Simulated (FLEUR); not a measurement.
# Mg3Te (I4/mmm) in FLEUR: a series of runs, part 2 of 2

FLEUR MaX-R8.1 (later development tree). The steps go on from the part before.

### 5 Equation of state, LDA, 24.18 Å³/atom

Changes to inp.xml since step 4:

```diff
@@ -24,3 +24,3 @@
       <xi:include xmlns:xi="http://www.w3.org/2001/XInclude" href="sym.xml"> </xi:include>
-      <bulkLattice scale="0.9864848297">
+      <bulkLattice scale="1.0000000000">
          <bravaisMatrix>
```

Run with:

```bash
$ inpgen -f crystal.txt -profile fastHighL
$ # inp.xml edited to the form shown
$ fleur_MPI
```

It took 3.3 min on 1 thread of AMD EPYC 9R45 (Zen 5), shared host; peak memory 0.13 GiB.

Results (log left out):

| Item | Value |
| --- | --- |
| Free energy | -201088.0600 eV |
| Band gap on the k mesh | none (metal or under the smearing width) |
| Valence electrons inside the program's atomic spheres | Te 20.18; Mg 8.58, 8.57 (radii Te 2.66, Mg 2.33 bohr) |

### 6 Equation of state, LDA, 25.14 Å³/atom (volume scaled by 1.04)

Changes to inp.xml since step 5:

```diff
@@ -24,3 +24,3 @@
       <xi:include xmlns:xi="http://www.w3.org/2001/XInclude" href="sym.xml"> </xi:include>
-      <bulkLattice scale="1.0000000000">
+      <bulkLattice scale="1.0131594038">
          <bravaisMatrix>
```

Potentials or basis: all-electron, FLAPW.

Run with:

```bash
$ inpgen -f crystal.txt -profile fastHighL
$ # inp.xml edited to the form shown
$ fleur_MPI
```

It took 3.8 min on 1 thread of AMD EPYC 9R45 (Zen 5), shared host; peak memory 0.14 GiB.

It converged, with:

* Free energy: -201087.9901 eV
* Band gap on the k mesh: none (metal or under the smearing width)
* Valence electrons inside the program's atomic spheres: Te 20.15; Mg 8.57, 8.54 (radii Te 2.66, Mg 2.33 bohr)

### 7 Equation of state, LDA, 25.63 Å³/atom (volume scaled by 1.06)

Changes to inp.xml since step 6:

```diff
@@ -24,3 +24,3 @@
       <xi:include xmlns:xi="http://www.w3.org/2001/XInclude" href="sym.xml"> </xi:include>
-      <bulkLattice scale="1.0131594038">
+      <bulkLattice scale="1.0196128224">
          <bravaisMatrix>
```

Run with:

```bash
$ inpgen -f crystal.txt -profile fastHighL
$ # inp.xml edited to the form shown
$ fleur_MPI
```

Run time: 4 min. Hardware: 1 thread of AMD EPYC 9R45 (Zen 5), shared host; peak memory 0.14 GiB.

The run converged. Its results:

| Item | Value |
| --- | --- |
| Free energy | -201087.9454 eV |
| Band gap on the k mesh | none (metal or under the smearing width) |
| Valence electrons inside the program's atomic spheres | Te 20.14; Mg 8.56, 8.53 (radii Te 2.66, Mg 2.33 bohr) |

### 8 Equation of state, LDA

This step only gathers the single runs of the series.

Results:

- Equilibrium volume: 22.73 Å³/atom (rough: see the caveat)
- Bulk modulus at fixed shape and positions: 42 GPa (rough)

Energy against volume, from the lowest point:
```csv
volume (Å³/atom),energy (meV/atom)
22.727,0.00
23.210,1.31
24.177,10.96
25.144,28.43
25.628,39.60
```

Caveat: the minimum lies near or beyond the end of the volumes run; the cell was scaled at fixed shape and fractional positions, which overstates the stiffness of a crystal with free parameters, most of all of layers and chains.
